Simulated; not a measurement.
This run on TaTi3 needs a look.

The input input.yaml:

```yaml
crystal:
  lattice:
    - [0.0, 3.266528, 3.266528]
    - [3.266528, 0.0, 3.266528]
    - [3.266528, 3.266528, 0.0]
  atoms:
    - { symbol: Ta, position: [0.0, 0.0, 0.0] }
    - { symbol: Ti, position: [0.5, 0.5, 0.5] }
    - { symbol: Ti, position: [0.75, 0.75, 0.75] }
    - { symbol: Ti, position: [0.25, 0.25, 0.25] }
hamiltonian:
  xc: pbesol
  pseudopotentials: { kind: paw }
kpoints:
  mp_grid: { grid: [7, 6, 8] }
scf:
  occupations: { method: fermi_dirac, width: 0.05 }
  max_iter: 80
output:
  forces: true
  stress: true
  eigenvalues: true
relax:
  f_tol: 0.01
  max_steps: 40
  cell: { stress_tol: 0.05 }
```

Potentials or basis: built-in PAW.

The run is started by

```sh
$ dft run input.yaml --threads 2 --pin off --max-ram 5632MiB --backend cpu --events-out ev --progress --plain --runs-dir out
```

Output:

```text
Warning: crystal.symmetry: narrowed to the stabiliser of the k-point mesh — unitary ops 48 → 2; excluded 46 operations that carry a point of the 7×6×8 mesh (shift [0, 0, 0]) off the mesh (the run samples exactly the mesh kpoints.mp_grid names, as under crystal.symmetry.detect: false, and its converged state has the mesh's symmetry, not the crystal's; ε∞, the Born charges and the force constants of a linear response (`dielectric:` by the response, `phonons.method: dfpt`) are averaged over those of the crystal's operations that the state keeps within a tolerance, where `mesh_tensors`, `unaveraged_element` or `gamma_mean_max_change_ev_ang2` stands beside them; a row that `dielectric.field_direction` solves alone is averaged likewise, with nothing beside; a Γ-centred mesh of equal divisions is mapped onto itself by every operation and keeps the whole group, as does a half-shifted one under kpoints.further_shifts: images)
Warning: RAYON_NUM_THREADS=2 ignored (pool sized by the plan → 2); use --threads N
The last accepted step is kept in <dir> (removed where the run ends without a failure and the disk answers)
Engine: dft, aarch64-unknown-linux-gnu
Pseudopotentials: kind: paw
Pseudopotential: Ta, paw, valence charge 13, recommended cutoff 420 eV (normal), Ta.paw
Pseudopotential: Ti, paw, valence charge 12, recommended cutoff 420 eV (normal), Ti.paw
[... 60 lines left out ...]
SCF iter   1: F=—  HF=-17227.864762 eV  |F-HF|=—  |Δ(HF+E_count)|=         —  Δρ=2.89e-4  dr2=4.36e-5  ethr=9.98e-8  ⟨swp⟩=2.8  Hψ=29947  notcnv=0
preconditioner: auto → Kerker (q_TF=auto, 2.591 Å⁻¹)  [metal: Δε(μ)=0.001 eV  Ē_g=2.870 eV  σ=0.050 eV  W_gap=0.01  n_scr=14 (ndim 8)  ℏωp=18.7 eV  f_vac=0.000  D(μ)=8.52/eV (n_scr^D=136)]
SCF iter   2: F=—  HF=-17227.864764 eV  |F-HF|=—  |Δ(HF+E_count)|=   2.30e-6  Δρ=1.60e-4  dr2=1.13e-5  ethr=8.90e-8  ⟨swp⟩=1.0  Hψ=5105  notcnv=0
SCF iter   3: F=—  HF=-17227.864763 eV  |F-HF|=—  |Δ(HF+E_count)|=   4.55e-7  Δρ=2.71e-5  dr2=4.39e-7  ethr=2.30e-8  ⟨swp⟩=1.9  Hψ=5509  notcnv=0
iter 4 did not close the SCF: its close was put off for the readings that it lacked (scf_convergence_deferred on its scf_iter line)
SCF iter   4: F=-17227.864763 eV  HF=-17227.864763 eV  |F-HF|=1.81e-8  |Δ(HF+E_count)|=   7.23e-8  Δρ=8.11e-6  dr2=4.14e-8  ethr=8.95e-10  ⟨swp⟩=2.0  Hψ=6366  notcnv=0
iter 5 did not close the SCF: its close was put off for the readings that it lacked (scf_convergence_deferred on its scf_iter line)
SCF iter   5: F=-17227.864763 eV  HF=-17227.864763 eV  |F-HF|=1.31e-9  |Δ(HF+E_count)|=   4.98e-9  Δρ=2.19e-6  dr2=2.55e-9  ethr=8.45e-11  ⟨swp⟩=2.0  Hψ=6549  notcnv=0
```

Question: How did it end, and where is the flaw?

Answer: The run was cut off at its time limit. The input holds a flaw that was put in on purpose: a mesh that breaks the symmetry (kpoints.mp_grid.grid = 7 × 6 × 8).

A sound run on the same cell differs in these lines of the main input:
```diff
@@ -15 +15 @@
-  mp_grid: { grid: [7, 6, 8] }
+  mp_grid: { grid: [7, 7, 7] }
@@ -18 +17,0 @@
-  max_iter: 80
```

Time and hardware: of two timed runs behind this (inputs of 4 atoms; 1 unconverged or failed), the shorter lasted 7.3 s of wall time and the longer 40 s, on 2 threads of Arm Neoverse V2. The hosts were shared, so the times are rough. The program was a development build.
